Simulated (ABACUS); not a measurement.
Runs of ABACUS 3.10.1 on RuW. The structure is hexagonal, space group P-6m2 (No. 187). The conventional cell has a = 2.767 Å, b = 2.767 Å, c = 4.462 Å, α = 90.00°, β = 90.00°, γ = 120.00°. Around W (site symmetry -6m2) lie 6 Ru at 2.74 Å and 6 W at 2.77 Å. Around Ru (site symmetry -6m2) lie 6 W at 2.74 Å and 6 Ru at 2.77 Å. The cell comes from a database or a generator and needn't be the stable form of this composition.

| level | V0 of scaled cells (Å³/atom) | B0 (GPa) |
| --- | --- | --- |
| PBEsol | 14.45 | (b) |
| BLYP | 15.38 | 274 |
| LDA | 14.01 | (a) |
| AM05 | 14.39 | (c) |

Alike in all rows: task equation of state; potentials or basis SG15 ONCV 1.2 PBE, plane waves; no spin polarisation; cell as given; k mesh 8 × 8 × 4; cutoff (eV) 1143; smearing fermi-dirac 0.05 eV.

Task: Estimate the missing entries.

Result: (a) 354; (b) 326; (c) 327.

Caveats: the cell was scaled at fixed shape and fractional positions, which overstates the stiffness of a crystal with free parameters, most of all of layers and chains; the potentials were made for another functional, which shifts forces and pressure.

Runs at the PBE level aren't shown here.
